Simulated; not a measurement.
# ClGaHO radical: a spread of methods and bases

Aim: run ClGaHO radical under a spread of inputs, and see what each costs and gives.

Program: an electronic-structure code, Gaussian basis. Level of theory: the settings change from run to run. These are calculated values, not measurements.

### Step 1. The geometry

The geometry comes from an earlier relaxation with PBE0-D4 in a triple-zeta def2 set; it is a stationary point.

SMILES `[OH][Ga][Cl]`, 4 atoms, charge 0, spin multiplicity 2.

Atoms are counted from 1 here; the program's logs count them from 0.

Bond lengths: O1–Ga2 1.791 Å, O1–H4 0.963 Å, Ga2–Cl3 2.174 Å. Angles: Ga2–O1–H4 112.0°, O1–Ga2–Cl3 118.1°.

### Step 2. r2SCAN/6-31G*

Options: restricted open-shell orbitals, atoms shaken by 0.03 Å, D3(BJ) with three-body dispersion, relativity set to none.

in.yaml

```yaml
crystal:
  periodic: [false, false, false]
  atoms:
    - {symbol: O, position_ang: [1.184502, -0.350612, -0.332074]}
    - {symbol: Ga, position_ang: [-0.450095, -0.916114, 0.102480]}
    - {symbol: Cl, position_ang: [-1.950059, 0.589207, 0.555102]}
    - {symbol: H, position_ang: [1.249692, 0.604499, -0.377758]}
basis:
  gaussian: {orbitals: "6-31G*"}
magnetization: {spin_polarized: false, initial_magnetization: 1}
hamiltonian: {xc: {name: r2SCAN}, dispersion: d3bjatm, pseudopotentials: {relativity: none}}
output: {forces: true}
```

Launch:

```console
> dft run in.yaml --threads 2 --pin off --events-out ev --progress --plain --max-ram 32768MiB --backend cpu
```

Standard output:

```text
Functional definition: r2SCAN
  name "r2SCAN"
  cite "Furness, Kaplan, Ning, Perdew & Sun, J. Phys. Chem. Lett. 11, 8208 (2020) doi:10.1021/acs.jpclett.0c02405"
  cite "Furness, Kaplan, Ning, Perdew & Sun, J. Phys. Chem. Lett. 11, 9248 (2020) doi:10.1021/acs.jpclett.0c03077"
  parent r2scan
  parameter k0 = 0.174
  parameter k1 = 0.065
  parameter a1 = 4.9479
  exchange = r2scan_x(k0 = k0, k1 = k1, a1 = a1)
  correlation = r2scan_c
798 factors; their error is unknown
mean field evaluation 1: about -66948.6945 eV, gradient 5.9e1 eV
mean field evaluation 2: about -66862.4121 eV, gradient 1.6e2 eV
mean field evaluation 4: about -66954.4100 eV, gradient 1.5e1 eV
mean field evaluation 8: about -66955.0251 eV, gradient 7.8e-2 eV
mean field evaluation 16: about -66948.6782 eV, gradient 5.9e1 eV
mean field evaluation 32: about -66933.5177 eV, gradient 3.0e1 eV
mean field -66955.00545262 eV, -2460.5510666512 hartree, gradient 3.9e-5 eV, S^2 0.750000; 1 other end points of the search recorded, 0 dependent functions left out
the calculation of the forces begins
reference -66955.00547070 eV, -2460.5510673154 hartree; 29, 28 occupied and 42, 43 virtual orbitals, 798 factors
Total energy: -66955.02279289 eV, -2460.5517038942 hartree
Atom 0 at     1.184502    -0.350612    -0.332074 Å, force     0.315270    -0.708742    -0.083893 eV/Å
Atom 1 at    -0.450095    -0.916114     0.102480 Å, force    -0.090320    -0.163118     0.032148 eV/Å
Atom 2 at    -1.950059     0.589207     0.555102 Å, force    -0.159329     0.151514     0.040137 eV/Å
Atom 3 at     1.249692     0.604499    -0.377758 Å, force    -0.065621     0.720346     0.011608 eV/Å
Dipole moment:     0.105603    -0.065952    -0.049493 e Å
```

Wall time 8.5 s (2 threads, shared host).

Largest force 0.780 eV/Å, dipole 0.64 D.

### Step 3. PBEsol/def2-TZVPP

Options: atoms shaken by 0.08 Å, finite nuclei, D4 dispersion.

in.yaml

```yaml
crystal:
  periodic: [false, false, false]
  atoms:
    - {symbol: O, position_ang: [1.169055, -0.201252, -0.398508]}
    - {symbol: Ga, position_ang: [-0.347282, -0.838547, 0.208971]}
    - {symbol: Cl, position_ang: [-1.954234, 0.550089, 0.600901]}
    - {symbol: H, position_ang: [1.285475, 0.621924, -0.294426]}
basis:
  gaussian: {orbitals: def2-TZVPP, nuclear_model: gaussian}
magnetization: {spin_polarized: true, initial_magnetization: 1}
hamiltonian: {xc: {name: PBEsol}, dispersion: d4}
output: {forces: true}
```

The command is unchanged.

Standard output:

```text
Functional definition: PBEsol
  name "PBEsol"
  cite "Perdew et al., Phys. Rev. Lett. 100, 136406 (2008) doi:10.1103/PhysRevLett.100.136406"
  cite "Perdew, Burke & Ernzerhof, Phys. Rev. Lett. 77, 3865 (1996) doi:10.1103/PhysRevLett.77.3865"
  parent pbesol
  exchange = pbesol_x
  correlation = pbesol_c
872 factors; their error is unknown
mean field evaluation 1: about -66876.8948 eV, gradient 5.5e1 eV
mean field evaluation 2: about -66756.2782 eV, gradient 1.5e2 eV
mean field evaluation 4: about -66884.6915 eV, gradient 2.0e1 eV
mean field evaluation 8: about -66886.2104 eV, gradient 2.2e-1 eV
mean field evaluation 16: about -66886.1906 eV, gradient 1.3e-3 eV
mean field -66886.19056694 eV, -2458.0221662466 hartree, gradient 2.7e-5 eV, S^2 0.751919; 0 other end points of the search recorded, 0 dependent functions left out
the calculation of the forces begins
reference -66886.19059969 eV, -2458.0221674503 hartree; 29, 28 occupied and 106, 107 virtual orbitals, 872 factors
Total energy: -66886.21426207 eV, -2458.0230370266 hartree
Atom 0 at     1.169055    -0.201252    -0.398508 Å, force    -0.609875   -10.201791    -1.551996 eV/Å
Atom 1 at    -0.347282    -0.838547     0.208971 Å, force    -0.707912    -0.484667     0.229425 eV/Å
Atom 2 at    -1.954234     0.550089     0.600901 Å, force    -0.176521     0.132863     0.079333 eV/Å
Atom 3 at     1.285475     0.621924    -0.294426 Å, force     1.494308    10.553595     1.243238 eV/Å
Dipole moment:     0.116324    -0.069688     0.046166 e Å
```

Run time: 5.5 s. Hardware: 2 threads, shared host.

Largest force 10.731 eV/Å, dipole 0.69 D, ⟨S²⟩ 0.752.

### Step 4. SVWN5/cc-pVTZ-DK

Set apart from the defaults: charge -1, multiplicity 1, high accuracy.

in.yaml

```yaml
crystal:
  periodic: [false, false, false]
  atoms:
    - {symbol: O, position_ang: [1.201160, -0.327848, -0.341689]}
    - {symbol: Ga, position_ang: [-0.424646, -0.919119, 0.122943]}
    - {symbol: Cl, position_ang: [-1.965070, 0.552477, 0.555222]}
    - {symbol: H, position_ang: [1.244055, 0.634292, -0.356775]}
basis:
  gaussian: {orbitals: cc-pVTZ-DK}
total_charge: -1
hamiltonian: {xc: {name: SVWN5}}
accuracy: high
output: {forces: true}
```

Same command.

Standard output:

```text
Functional definition: SVWN5
  name "SVWN5"
  cite "Dirac, Proc. Camb. Phil. Soc. 26, 376 (1930) doi:10.1017/S0305004100016108"
  cite "Slater, Phys. Rev. 81, 385 (1951) doi:10.1103/PhysRev.81.385"
  cite "Vosko, Wilk & Nusair, Can. J. Phys. 58, 1200 (1980) doi:10.1139/p80-159"
  exchange = slater_x
  correlation = vwn5_c
1912 factors; integrals over basis functions are off by at most 4.3e-9 eV
mean field evaluation 1: about -67383.8819 eV, gradient 3.6e1 eV
mean field evaluation 2: about -67375.9670 eV, gradient 7.5e1 eV
mean field evaluation 4: about -67385.7976 eV, gradient 1.8e0 eV
mean field evaluation 8: about -67385.8046 eV, gradient 1.0e-1 eV
mean field evaluation 16: about -67385.8046 eV, gradient 5.5e-5 eV
mean field -67385.80464154 eV, -2476.3826448378 hartree, gradient 4.7e-8 eV, S^2 0.000000; 0 other end points of the search recorded, 0 dependent functions left out
the calculation of the forces begins
reference -67385.80464431 eV, -2476.3826449394 hartree; 29, 29 occupied and 92, 92 virtual orbitals, 1912 factors
Total energy: -67385.80464431 eV, -2476.3826449394 hartree
Relativity: scalar
Atom 0 at     1.201160    -0.327848    -0.341689 Å, force     0.931832     0.452381    -0.266709 eV/Å
Atom 1 at    -0.424646    -0.919119     0.122943 Å, force    -0.075859    -2.997461     0.032830 eV/Å
Atom 2 at    -1.965070     0.552477     0.555222 Å, force    -1.043575     1.768642     0.290025 eV/Å
Atom 3 at     1.244055     0.634292    -0.356775 Å, force     0.187602     0.776438    -0.056146 eV/Å
Dipole moment:     0.082464     0.393508    -0.024705 e Å
```

Run time: 8 s. Hardware: 2 threads, shared host.

Largest force 2.999 eV/Å.

### Step 5. RPBE/6-31G*

This run has relativity set to scalar.

in.yaml, as its differences from that of step 4:

```diff
@@ -8,6 +8,5 @@
 basis:
-  gaussian: {orbitals: cc-pVTZ-DK}
-total_charge: -1
-hamiltonian: {xc: {name: SVWN5}}
-accuracy: high
+  gaussian: {orbitals: "6-31G*"}
+magnetization: {spin_polarized: true, initial_magnetization: 1}
+hamiltonian: {xc: {name: RPBE}, pseudopotentials: {relativity: scalar}}
 output: {forces: true}
```

Same command.

Standard output:

```text
Functional definition: RPBE
  name "RPBE"
  cite "Hammer, Hansen & Nørskov, Phys. Rev. B 59, 7413 (1999) doi:10.1103/PhysRevB.59.7413"
  cite "Perdew, Burke & Ernzerhof, Phys. Rev. Lett. 77, 3865 (1996) doi:10.1103/PhysRevLett.77.3865"
  parameter kappa = 0.804
  parameter beta = 0.06672455060314922
  exchange = rpbe_x(kappa = kappa, mu = beta*pi^2/3)
  correlation = pbe_c(beta = beta)
798 factors; their error is unknown
mean field evaluation 1: about -67396.1770 eV, gradient 4.5e1 eV
mean field evaluation 2: about -67288.9694 eV, gradient 1.3e2 eV
mean field evaluation 4: about -67401.9796 eV, gradient 1.6e1 eV
mean field evaluation 8: about -67403.3082 eV, gradient 1.1e-1 eV
mean field evaluation 16: about -67403.2918 eV, gradient 8.2e-5 eV
mean field -67403.29179180 eV, -2477.0252857567 hartree, gradient 2.4e-5 eV, S^2 0.752071; 0 other end points of the search recorded, 0 dependent functions left out
the calculation of the forces begins
reference -67403.29183238 eV, -2477.0252872479 hartree; 29, 28 occupied and 42, 43 virtual orbitals, 798 factors
Total energy: -67403.29183238 eV, -2477.0252872479 hartree
Relativity: scalar
Atom 0 at     1.201160    -0.327848    -0.341689 Å, force     0.892911    -0.822250    -0.251385 eV/Å
Atom 1 at    -0.424646    -0.919119     0.122943 Å, force    -0.248634    -0.571078     0.072824 eV/Å
Atom 2 at    -1.965070     0.552477     0.555222 Å, force    -0.525333     0.441903     0.147756 eV/Å
Atom 3 at     1.244055     0.634292    -0.356775 Å, force    -0.118943     0.951425     0.030805 eV/Å
Dipole moment:     0.113659    -0.035798    -0.031892 e Å
```

Run time: 3.2 s. Hardware: 2 threads, shared host.

Largest force 1.240 eV/Å, dipole 0.59 D, ⟨S²⟩ 0.752.

### Step 6. r2SCANh/def2-SVPD

Set apart from the defaults: restricted open-shell orbitals, a grid of angular degree 11, D3(BJ) with three-body dispersion.

in.yaml

```yaml
crystal:
  periodic: [false, false, false]
  atoms:
    - {symbol: O, position_ang: [1.201160, -0.327848, -0.341689]}
    - {symbol: Ga, position_ang: [-0.424646, -0.919119, 0.122943]}
    - {symbol: Cl, position_ang: [-1.965070, 0.552477, 0.555222]}
    - {symbol: H, position_ang: [1.244055, 0.634292, -0.356775]}
basis:
  gaussian: {orbitals: def2-SVPD, final_grid: {core_spheres: 5, valence_spheres: 4, degree: 11}}
magnetization: {spin_polarized: false, initial_magnetization: 1}
hamiltonian: {xc: {name: r2SCANh}, dispersion: d3bjatm}
```

The command is unchanged.

Standard output:

```text
Functional definition: r2SCANh
  name "r2SCANh"
  cite "Bursch, Neugebauer, Ehlert & Grimme, J. Chem. Phys. 156, 134105 (2022) doi:10.1063/5.0086040"
  cite "Furness, Kaplan, Ning, Perdew & Sun, J. Phys. Chem. Lett. 11, 8208 (2020) doi:10.1021/acs.jpclett.0c02405"
  cite "Furness, Kaplan, Ning, Perdew & Sun, J. Phys. Chem. Lett. 11, 9248 (2020) doi:10.1021/acs.jpclett.0c03077"
  parent r2scan
  parameter a = 0.1
  parameter k0 = 0.174
  parameter k1 = 0.065
  parameter a1 = 4.9479
  exchange = (1 - a)*r2scan_x(k0 = k0, k1 = k1, a1 = a1) + a*exact_x
  correlation = r2scan_c
906 factors; integrals over basis functions are off by at most 1.2e-3 eV
mean field evaluation 1: about -66944.3407 eV, gradient 6.0e1 eV
mean field evaluation 2: about -66944.3572 eV, gradient 6.0e1 eV
mean field evaluation 4: about -66949.4635 eV, gradient 2.3e1 eV
mean field evaluation 8: about -66951.0870 eV, gradient 9.8e-1 eV
mean field evaluation 16: about -66951.0829 eV, gradient 3.9e-4 eV
mean field evaluation 32: about -66867.0159 eV, gradient 9.5e1 eV
mean field -66951.08287423 eV, -2460.4069145540 hartree, gradient 3.6e-5 eV, S^2 0.750000; 1 other end points of the search recorded, 0 dependent functions left out
reference -66951.08289139 eV, -2460.4069151845 hartree; 29, 28 occupied and 67, 68 virtual orbitals, 906 factors
Total energy: -66951.10210221 eV, -2460.4076211692 hartree
```

Run time: 7.5 s. Hardware: 2 threads, shared host.

(Part 1 of 2 ends here.)
